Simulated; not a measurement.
# NiO2: a trial structure relaxed, part 2 of 4

Where does this trial cell of NiO2 go when cell and atoms are let free, and does the end survive a random kick?

DFT PBE, scalar-relativistic, plane waves, PAW. Earlier steps stand in the parts before.

### Step 3. A loose first relaxation

input.yaml

```yaml
crystal:
  lattice:
    - [2.43770003, -1.40705001, 0.0]
    - [2.43770003, 1.40705001, 0.0]
    - [-1.60731995, 0.0, 4.52531004]
  atoms:
    - { symbol: Ni, position: [0.0, 0.0, 0.0], spin: 2.0 }
    - { symbol: O, position: [0.73799998, 0.73799998, 0.23100001] }
    - { symbol: O, position: [0.26200002, 0.26200002, 0.76899999] }
basis:
  ecutwfc: 420
kpoints:
  mp_grid: { grid: [8, 8, 4] }
hamiltonian:
  xc: pbe
scf:
  occupations: { method: gaussian, width: 0.1 }
  lower_state_search: "off"
output:
  forces: true
  stress: true
  eigenvalues: true
  populations: true
magnetization:
  spin_polarized: true
relax:
  adjacent_minimum: "off"
  f_tol: 0.04
  max_steps: 70
  cell: { stress_tol: 0.4 }
```

The run is started by

```sh
dft run input.yaml --threads 1 --pin off --max-ram 2560MiB --backend cpu --events-out ev --progress --plain --runs-dir out
```

Log:

```text
Warning: RAYON_NUM_THREADS=1 ignored (pool sized by the plan → 1); use --threads N
Engine: dft, aarch64-unknown-linux-gnu
Pseudopotentials: kind: paw
Pseudopotential: Ni, paw, valence charge 18, recommended cutoff 420 eV (normal), Ni.paw
Pseudopotential: O, paw, valence charge 6, recommended cutoff 420 eV (normal), O.paw
Functional definition: PBE
  parameter kappa = 0.804
  parameter beta = 0.06672455060314922
  exchange = pbe_x(kappa = kappa, mu = beta*pi^2/3)
  correlation = pbe_c(beta = beta)
Crystal: 3 atoms, lattice volume = 31.043 Å³
Basis set: ecut = 420 eV, 613 PW (Γ), exchange–correlation on 40×40×72 points (8 copies of the dense FFT grid, shifted against one another)
Bands: 20, of which v1, the nominal top of the filled ones, is band 15 counted from 1 (14 counted from 0)
Symmetry: 4 space group operations
Space group: C2/m (ITA 12), of the structure as read, at distance tolerance 3.1e-5 Å
Magnetic group: BNS 12.58 (UNI 65), of the structure as read, at distance tolerance 3.1e-5 Å
k-points: 78 of 256
Non-local potential: Ni, projectors of the file, l = 0: 3, l = 1: 2, l = 2: 3, l = 3: 1
Non-local potential: O, projectors of the file, l = 0: 2, l = 1: 2, l = 2: 1
PAW form: soft (Blöchl's): semilocal exchange-correlation on the pseudo side does not see the compensation charge
PAW one-centre angular grid: Ni, 590 points (default); XC on 64 Gauss nodes
PAW one-centre angular grid: O, 110 points (default); XC on 64 Gauss nodes
Initial density: superposition of atomic densities (chi_scale 0.1, normalization cell, long waves kept (reshape's long-wave potential 0.20 eV rms))
Starting moments: Σ|m| = 2 μB on 1 of 3 sites
Initial wavefunctions: pseudopotential atomic-orbital guess
Functional: x = pbe(κ = 0.804, μ = 0.2195149727645171), c = pbe(β = 0.06672455060314922)
SCF iter   1: F=—  HF=-6976.296991 eV  |F-HF|=—  |Δ(HF+E_count)|=         —  Δρ=3.41e-1 (↑9.06e-2 ↓3.41e-1)  dr2=4.37e1  dr2_m=6.32e0  M=0.121 μB ∫|m|=0.285 μB  β_m=0.30  ethr=3.10e-3  ⟨swp⟩=5.7  Hψ=13134  notcnv=0
preconditioner: auto → none  [metal: Δε(μ)=0.018 eV  Ē_g=14.833 eV  σ=0.100 eV  W_gap=0.10  n_scr=8 (ndim 8)  ℏωp=31.3 eV  f_vac=0.065  D(μ)=1.48/eV (n_scr^D=16)  sad-step TF]
SCF iter   2: F=—  HF=-6971.800981 eV  |F-HF|=—  |Δ(HF+E_count)|=    4.50e0  Δρ=2.07e-1 (↑2.07e-1 ↓8.81e-2)  dr2=4.83e0  dr2_m=4.51e0  M=0.161 μB ∫|m|=0.749 μB  β_m=0.30  ethr=3.10e-3  ⟨swp⟩=3.5  Hψ=8677  notcnv=0  defer=70
Mixer restart at iter 2: flushing history
spin-set hold released at iteration 2 (the charge has settled, or the pull on large starting moments outlasts its swing): the magnetisation degrees of freedom join the quasi-Newton model from the next iteration; the mixer history was flushed
SCF iter   3: F=—  HF=-6972.690763 eV  |F-HF|=—  |Δ(HF+E_count)|=   8.90e-1  Δρ=2.07e-1 (↑5.34e-2 ↓2.07e-1)  dr2=1.49e1  dr2_m=3.06e0  M=0.024 μB ∫|m|=0.525 μB  β_m=0.28  ethr=3.10e-3  ⟨swp⟩=3.2  Hψ=8047  notcnv=0  defer=88
SCF iter   4: F=—  HF=-6972.072446 eV  |F-HF|=—  |Δ(HF+E_count)|=   6.18e-1  Δρ=1.84e-1 (↑1.84e-1 ↓6.10e-2)  dr2=8.21e0  dr2_m=2.27e0  M=0.015 μB ∫|m|=0.507 μB  β_m=0.12  ethr=3.10e-3  ⟨swp⟩=4.1  Hψ=8075  notcnv=0  defer=114
SCF iter   5: F=—  HF=-6971.414127 eV  |F-HF|=—  |Δ(HF+E_count)|=   6.58e-1  Δρ=8.95e-2 (↑8.95e-2 ↓3.90e-2)  dr2=7.64e-1  dr2_m=9.82e-1  M=0.000 μB ∫|m|=0.451 μB  β_m=0.27  ethr=3.10e-3  ⟨swp⟩=3.5  Hψ=6959  notcnv=0  defer=117
SCF iter   6: F=—  HF=-6971.516259 eV  |F-HF|=—  |Δ(HF+E_count)|=   1.02e-1  Δρ=2.03e-2 (↑2.03e-2 ↓1.62e-2)  dr2=4.15e-3  dr2_m=9.33e-2  M=0.000 μB ∫|m|=0.259 μB  β_m=0.32  ethr=2.55e-3  ⟨swp⟩=2.4  Hψ=5416  notcnv=0  defer=122
SCF iter   7: F=—  HF=-6971.537258 eV  |F-HF|=—  |Δ(HF+E_count)|=   2.10e-2  Δρ=8.20e-3 (↑8.20e-3 ↓6.41e-3)  dr2=3.37e-3  dr2_m=1.41e-2  M=0.000 μB ∫|m|=0.165 μB  β_m=0.66  ethr=1.38e-5  ⟨swp⟩=2.0  Hψ=5543  notcnv=0  defer=122
SCF iter   8: F=—  HF=-6971.544642 eV  |F-HF|=—  |Δ(HF+E_count)|=   7.38e-3  Δρ=6.09e-3 (↑4.37e-3 ↓6.09e-3)  dr2=2.06e-2  dr2_m=1.38e-3  M=-0.000 μB ∫|m|=0.057 μB  β_m=0.83  ethr=1.12e-5  ⟨swp⟩=2.4  Hψ=5131  notcnv=0  defer=122
SCF iter   9: F=—  HF=-6971.544395 eV  |F-HF|=—  |Δ(HF+E_count)|=   2.47e-4  Δρ=2.79e-3 (↑1.11e-3 ↓2.79e-3)  dr2=3.34e-3  dr2_m=3.28e-4  M=0.000 μB ∫|m|=0.028 μB  β_m=0.82  ethr=1.12e-5  ⟨swp⟩=2.5  Hψ=4491  notcnv=0  defer=122
SCF iter  10: F=—  HF=-6971.544206 eV  |F-HF|=—  |Δ(HF+E_count)|=   1.89e-4  Δρ=4.68e-4 (↑4.68e-4 ↓3.04e-4)  dr2=1.55e-5  dr2_m=3.56e-5  M=0.000 μB ∫|m|=0.008 μB  β_m=0.88  ethr=1.11e-5  ⟨swp⟩=1.3  Hψ=3445  notcnv=0  defer=122
SCF iter  11: F=—  HF=-6971.544233 eV  |F-HF|=—  |Δ(HF+E_count)|=   2.64e-5  Δρ=6.56e-5 (↑5.59e-5 ↓6.56e-5)  dr2=5.07e-7  dr2_m=6.27e-7  M=-0.000 μB ∫|m|=0.001 μB  β_m=0.90  ethr=5.17e-8  ⟨swp⟩=2.1  Hψ=5630  notcnv=0  defer=122
SCF iter  12: F=—  HF=-6971.544233 eV  |F-HF|=—  |Δ(HF+E_count)|=   3.35e-7  Δρ=2.43e-5 (↑2.43e-5 ↓2.03e-5)  dr2=2.37e-7  dr2_m=5.49e-8  M=-0.000 μB ∫|m|=0.000 μB  β_m=0.83  ethr=3.33e-10  ⟨swp⟩=9.8  Hψ=16150  notcnv=0
SCF iter  13: F=—  HF=-6971.544233 eV  |F-HF|=—  |Δ(HF+E_count)|=   3.22e-8  Δρ=1.12e-5 (↑1.12e-5 ↓9.62e-6)  dr2=1.14e-7  dr2_m=4.69e-9  M=-0.000 μB ∫|m|=0.000 μB  β_m=0.78  ethr=7.89e-10  ⟨swp⟩=2.0  Hψ=4494  notcnv=0
iter 14 did not close the SCF: its close was put off for a magnetic moment that had not settled (scf_convergence_deferred on its scf_iter line)
SCF iter  14: F=-6971.544233 eV  HF=-6971.544233 eV  |F-HF|=2.41e-8  |Δ(HF+E_count)|=   1.07e-8  Δρ=5.58e-6 (↑5.12e-6 ↓5.58e-6)  dr2=2.55e-8  dr2_m=7.82e-10  M=-0.000 μB ∫|m|=0.000 μB  β_m=0.75  ethr=3.33e-10  ⟨swp⟩=4.1  Hψ=9766  notcnv=0
iter 15 did not close the SCF: its close was put off for a magnetic moment that had not settled (scf_convergence_deferred on its scf_iter line)
SCF iter  15: F=-6971.544233 eV  HF=-6971.544233 eV  |F-HF|=1.82e-12  |Δ(HF+E_count)|=   2.28e-9  Δρ=7.99e-7 (↑7.99e-7 ↓6.62e-7)  dr2=8.07e-11  dr2_m=1.17e-10  M=-0.000 μB ∫|m|=0.000 μB  β_m=0.79  ethr=8.50e-11  ⟨swp⟩=2.1  Hψ=9021  notcnv=0
SCF iter  16: F=-6971.544233 eV  HF=-6971.544233 eV  |F-HF|=1.18e-11  |Δ(HF+E_count)|=  6.91e-11  Δρ=2.45e-7 (↑2.23e-7 ↓2.45e-7)  dr2=1.49e-11  dr2_m=1.10e-11  M=-0.000 μB ∫|m|=0.000 μB  ethr=1.00e-12  ⟨swp⟩=1.0  Hψ=7626  notcnv=0
WARN: the starting moments were not kept: the SCF closed with an absolute magnetisation of 2.6e-6 μB, where they sum to 2 μB in size (1 site). That is at most 0.1 of that sum. Measured as dr2_m measures the in/out step, that magnetisation stands 4.5e-12 eV from none, at or under the dr2_threshold of 1.0e-7 eV: it is no larger than a step whose dr2_m would equal this threshold. The system may hold no moment; this SCF shows only that its start led to no more than that. To try another start: raise the starting moments (crystal.atoms[].spin, magnetization.per_species, magnetization.initial_magnetization, or on a non-collinear deck that types none of these the spinor_matrix: blocks that start its atoms; where the total moment is fixed, keep their sum and leave initial_magnetization as it is; typed ones take the place of any that the run laid by itself, positive ones on a crystal's lanthanoids without a Hubbard term where scf.initial_density.shell_occupations: [] is typed) or, if the notice of its spin-set hold's release reads "site moments contracting" or "site moments show no strong build", lengthen the hold (scf.mixing.spin_hold: { on: { confirm: 4 } }). Each may lead to a state that holds a moment. A second SCF, from the converged charge density, with the starting moments and any scf.initial_density.shell_occupations laid on it anew, would have followed, and was not run: the deck does not ask for one (magnetization.retry_lost_moments is false, the default). To let it run, set magnetization.retry_lost_moments: true and run the deck again, where that key's refused combinations let it; where memory then withholds it, that run's warning says so.
SCF 1 converged in 16 iterations: F = -6971.544233 eV  dr2 = 1.49e-11
relax step   1: F+E_penalty+E_count = -6971.54423300 eV  Δ(F+E_penalty+E_count) = +0.000e0 eV  max|allowed force component| = 1.754e0 eV/Å  Δτ_max = 0.0000 Å  P = -9.995 GPa  Ω = 31.043 Å³  (16 SCF iters, dr2 threshold 1.00e-7 eV, accepted)
[... from here on, the SCF cycles and remarks between the steps are left out ...]
relax step   2: F+E_penalty+E_count = -6971.70236864 eV  Δ(F+E_penalty+E_count) = -1.581e-1 eV  max|allowed force component| = 6.539e-1 eV/Å  Δτ_max = 0.1240 Å  P = -7.200 GPa  Ω = 33.373 Å³  energy of the carried Pulay correction = -1.210e-2 eV  (11 SCF iters, dr2 threshold 3.00e-7 eV, accepted)
relax step   3: F+E_penalty+E_count = -6971.73386574 eV  Δ(F+E_penalty+E_count) = -3.150e-2 eV  max|allowed force component| = 3.488e-1 eV/Å  Δτ_max = 0.0321 Å  P = +4.703 GPa  Ω = 32.057 Å³  energy of the carried Pulay correction = -5.372e-3 eV  (10 SCF iters, dr2 threshold 3.00e-7 eV, accepted)
relax step   4: F+E_penalty+E_count = -6971.74269351 eV  Δ(F+E_penalty+E_count) = -8.828e-3 eV  max|allowed force component| = 2.948e-2 eV/Å  Δτ_max = 0.0111 Å  P = -0.276 GPa  Ω = 32.528 Å³  energy of the carried Pulay correction = -7.814e-3 eV  (10 SCF iters, dr2 threshold 3.00e-7 eV, accepted)
relax step   5: F+E_penalty+E_count = -6971.74279508 eV  Δ(F+E_penalty+E_count) = -1.016e-4 eV  max|allowed force component| = 6.016e-4 eV/Å  Δτ_max = 0.0029 Å  P = +0.002 GPa  Ω = 32.525 Å³  energy of the carried Pulay correction = -7.798e-3 eV  (8 SCF iters, dr2 threshold 3.00e-7 eV, accepted)
relax step   6: F+E_penalty+E_count = -6971.75520365 eV  Δ(F+E_penalty+E_count) = -1.241e-2 eV  max|allowed force component| = 1.529e-3 eV/Å  Δτ_max = 0.0000 Å  P = +0.639 GPa  Ω = 32.525 Å³  stress off target by 1.13e0 GPa  SCF on the basis re-selected at this cell (its energy is not comparable with the rows above)  (8 SCF iters)
relax step   7: F+E_penalty+E_count = -6971.75505611 eV  Δ(F+E_penalty+E_count) = +1.475e-4 eV  max|allowed force component| = 2.595e-3 eV/Å  Δτ_max = 0.0148 Å  P = +0.336 GPa  Ω = 33.092 Å³  energy of the carried Pulay correction = -3.246e-3 eV  (10 SCF iters, dr2 threshold 3.00e-7 eV, accepted)
relax step   8: F+E_penalty+E_count = -6971.75272327 eV  Δ(F+E_penalty+E_count) = +2.333e-3 eV  max|allowed force component| = 1.010e-3 eV/Å  Δτ_max = 0.0146 Å  P = +0.083 GPa  Ω = 33.655 Å³  energy of the carried Pulay correction = -6.865e-3 eV  (10 SCF iters, dr2 threshold 3.00e-7 eV, accepted)
relax step   9: F+E_penalty+E_count = -6971.76105055 eV  Δ(F+E_penalty+E_count) = -8.327e-3 eV  max|allowed force component| = 1.211e-3 eV/Å  Δτ_max = 0.0000 Å  P = +0.235 GPa  Ω = 33.655 Å³  stress off target by 6.14e-1 GPa  SCF on the basis re-selected at this cell (its energy is not comparable with the rows above)  (9 SCF iters)
relax step  10: F+E_penalty+E_count = -6971.75911065 eV  Δ(F+E_penalty+E_count) = +1.940e-3 eV  max|allowed force component| = 1.057e-2 eV/Å  Δτ_max = 0.0162 Å  P = +0.152 GPa  Ω = 34.281 Å³  energy of the carried Pulay correction = -3.526e-3 eV  (10 SCF iters, dr2 threshold 3.00e-7 eV, accepted)
relax step  11: F+E_penalty+E_count = -6971.76296608 eV  Δ(F+E_penalty+E_count) = -3.855e-3 eV  max|allowed force component| = 1.036e-2 eV/Å  Δτ_max = 0.0000 Å  P = +0.197 GPa  Ω = 34.281 Å³  stress off target by 5.05e-1 GPa  SCF on the basis re-selected at this cell (its energy is not comparable with the rows above)  (7 SCF iters)
relax step  12: F+E_penalty+E_count = -6971.76035802 eV  Δ(F+E_penalty+E_count) = +2.608e-3 eV  max|allowed force component| = 1.088e-2 eV/Å  Δτ_max = 0.0155 Å  P = +0.095 GPa  Ω = 34.919 Å³  energy of the carried Pulay correction = -3.591e-3 eV  (10 SCF iters, dr2 threshold 3.00e-7 eV, accepted)
relax step  13: F+E_penalty+E_count = -6971.76450815 eV  Δ(F+E_penalty+E_count) = -4.150e-3 eV  max|allowed force component| = 1.121e-2 eV/Å  Δτ_max = 0.0000 Å  P = +0.142 GPa  Ω = 34.919 Å³  stress off target by 3.71e-1 GPa  SCF on the basis re-selected at this cell (its energy is not comparable with the rows above)  (8 SCF iters)
basis re-selected at this cell: Δ(F+E_penalty+E_count) = -4.150e-3 eV, ΔP = +0.047 GPa vs the last step (what re-selecting the basis moved, of the pressure what is left beyond the Pulay correction that the steps carried, after the strain that the cell walked since its last selection, with what the two solves' SCF thresholds leave and, on support functions, any second-order correction that the steps lacked; it is no measure of the basis error at this ecutwfc). This SCF's stress stands 3.71e-1 GPa from its target on what of the cell is left free (relax.cell.stress_tol is 4.00e-1 GPa) and its largest allowed force component is 1.12e-2 eV/Å (relax.f_tol is 4.00e-2 eV/Å): within both
SCF converged after 8 iterations
an eigenvalue changed by more than its tolerance at an iteration that met the thresholds in force, so the SCF went on 1 time: the last check found none over its tolerance
Magnetization: 0.0000 μB (15.0000 up, 15.0000 down)
Absolute magnetization: 0.0000 μB (∫|ρ↑−ρ↓|, with the PAW one-centre terms)
Spin contamination: 0.0000 ħ² per cell (⟨S²⟩ above its minimum at these occupations)
Per-site moments (μB) at R_I (Å): [(1.8405808930758777e-8, 0.776058605284669), (-9.78800674231902e-9, 0.776058605284669), (-9.788006727097813e-9, 0.776058605284669)]
Free energy (F): -6971.764508 eV
Harris-Foulkes:  -6971.764508 eV  (|F-HF|=1.64e-11)
Internal energy: -6971.764508 eV  (E = F + TS)
E sigma→0 (E₀):  -6971.764508 eV
Fermi energy:    6.202967 eV
--- Per-component energies (eV) ---
  E_band       = -548.765143
  E_kinetic    = 622.869978
  E_local      = -6758.175429  (includes V_loc(G=0)·N_el)
  E_nonlocal   = 722.073187
  E_hartree    = 2867.785533
  E_xc         = -230.784156
  E_vxc        = -295.543899  (∫ρ·V_xc dr)
  E_paw        = -1934.162992  (= ΣΔE_a)
  E_vpaw       = -575.565891  (= ΣTr[D̂ρ^β])
  E_aug_tail   = 0.004861  (compensation charges beyond the density's cutoff)
  E_ewald      = -2261.375490
  E_smearing   = -0.000000  (= −TS)
  E_closure    = -0.000000  (closes the sum)
  Σ components = -6971.764508   (vs F -6971.764508, Δ=0.00e0)
--- Forces (eV/Å), atoms counted from 1 ---
  atom   1  Ni     0.00000000     0.00000000     0.00000000
  atom   2  O      0.00164849     0.00000000     0.01121165
  atom   3  O     -0.00164849    -0.00000000    -0.01121165
  max |Σ_I F_I| component: 2.17e-19 eV/Å
--- Stress (GPa, compression-positive) ---
        0.015853      -0.000000       0.010684
       -0.000000       0.038630       0.000000
        0.010684       0.000000       0.370443
  P = ⅓ Tr σ = 0.1416 GPa (1.416 kbar)
--- Band table (eV; the first three rows and the last of 156) ---
  k-point 0 ↑: bands = ["-98.4497", "-58.8869", "-58.8867", "-58.5954", "-13.7403", "-11.4052", "0.2432", "0.3138", "0.3141", "3.6446", "3.6446", "4.6530", "4.6532", "4.7460", "5.4020", "7.9468", "7.9472", "13.0261", "16.6607", "18.9645"]
  k-point 1 ↑: bands = ["-98.4497", "-58.8869", "-58.8867", "-58.5954", "-13.7227", "-11.4378", "0.3155", "0.3157", "0.4061", "3.6448", "3.6449", "4.3656", "4.6469", "4.6470", "5.5108", "7.9508", "7.9516", "13.6265", "16.2561", "18.7228"]
  k-point 2 ↑: bands = ["-98.4497", "-58.8869", "-58.8867", "-58.5954", "-13.7047", "-11.4708", "0.3172", "0.3173", "0.5892", "3.6451", "3.6451", "4.0246", "4.6404", "4.6410", "5.5657", "7.9545", "7.9558", "14.9479", "15.0640", "18.5496"]
  k-point 77 ↓: bands = ["-98.4456", "-58.9323", "-58.8979", "-58.5888", "-11.9159", "-11.8276", "-0.7373", "1.0203", "1.2190", "1.9611", "3.0177", "3.9035", "3.9907", "4.1118", "4.6908", "7.2128", "7.8345", "18.4883", "18.7516", "19.2336"]
--- Relaxed structure (9 steps of the walk, 9 accepted, 4 SCFs on fresh bases) ---
  F+E_penalty+E_count = -6971.76450815 eV   max|allowed force component| = 1.121e-2 eV/Å   (the final SCF, on the basis selected at the relaxed cell)
  cell:  # Å, volume = 34.9191 Å³
    - [2.4443456251182214, -1.4111709696781793, -0.0003481708687203486]
    - [2.4443456251182214, 1.4111709696781793, -0.00034817086872027456]
    - [-1.612348123520183, 1.1913843760456002e-16, 5.0618618632014005]
  atoms:
    - { symbol: Ni, position: [-2.2767203882478087e-19, -2.2767203882478115e-19, -1.0222347702990723e-18] }
    - { symbol: O, position: [0.727951092286854, 0.727951092286854, 0.1857923617218352] }
    - { symbol: O, position: [0.2720489077131461, 0.27204890771314616, 0.8142076382781648] }
--- Löwdin populations: 3 sites ---
  site symbol       q [e]    m [muB]
     0     Ni     16.7338     0.0000
     1      O      6.5750    -0.0000
     2      O      6.5750    -0.0000
  spilling = 0.003873 (of n_electrons = 30.000000)
```

It took 1.7 min on 1 thread of Arm Neoverse V2, shared host; peak memory 0.36 GiB.

The steps of the relaxation:

```
step  E - E(step 1) (eV/cell)  largest force component (eV/Å)  pressure (GPa)  volume (Å³)
   1                   0.0000                          1.7539           -9.99        31.04
   2                  -0.1581                          0.6539           -7.20        33.37
   3                  -0.1896                          0.3488            4.70        32.06
   4                  -0.1985                          0.0295           -0.28        32.53
   5                  -0.1986                          0.0006            0.00        32.53
   6                  -0.2110                          0.0015            0.64        32.53
   7                  -0.2108                          0.0026            0.34        33.09
   8                  -0.2085                          0.0010            0.08        33.65
   9                  -0.2168                          0.0012            0.23        33.65
  10                  -0.2149                          0.0106            0.15        34.28
  11                  -0.2187                          0.0104            0.20        34.28
  12                  -0.2161                          0.0109            0.09        34.92
  13                  -0.2203                          0.0112            0.14        34.92
```

Step 1 is the start. Steps 6, 9, 11, 13 each repeat the geometry before them on a plane-wave basis chosen anew, so the energy can jump there without any move. The walk judges its steps with a correction for the finite basis (Pulay term) that this column leaves out, so accepted steps can climb here and lower ones be refused.

Lengths and angles in the start's conventional setting:

|  | before | after | change |
| --- | --- | --- | --- |
| a (Å) | 4.875 | 4.889 | +0.3 % |
| b (Å) | 2.814 | 2.822 | +0.3 % |
| c (Å) | 4.802 | 5.312 | +10.6 % |
| β (°) | 109.55 | 107.68 | -1.7 % |
| volume (Å³/atom) | 10.35 | 11.64 | +12.5 % |
| shortest distance (Å) | 1.922 | 1.881 | -2.1 % |
| space group (0.01 Å) | C2/m | C2/m | same |

The end holds layers, chains or molecules that no bond joins, and this functional has no dispersion term, so the space between them comes out too large.

The run keeps the 4 symmetry operations of the start, so it could not have lowered the symmetry.

Per atom:

| atom | Löwdin electrons |
| --- | --- |
| Ni1 | 16.73 |
| O2 | 6.58 |
| O3 | 6.58 |

[end of part 2 of 4]
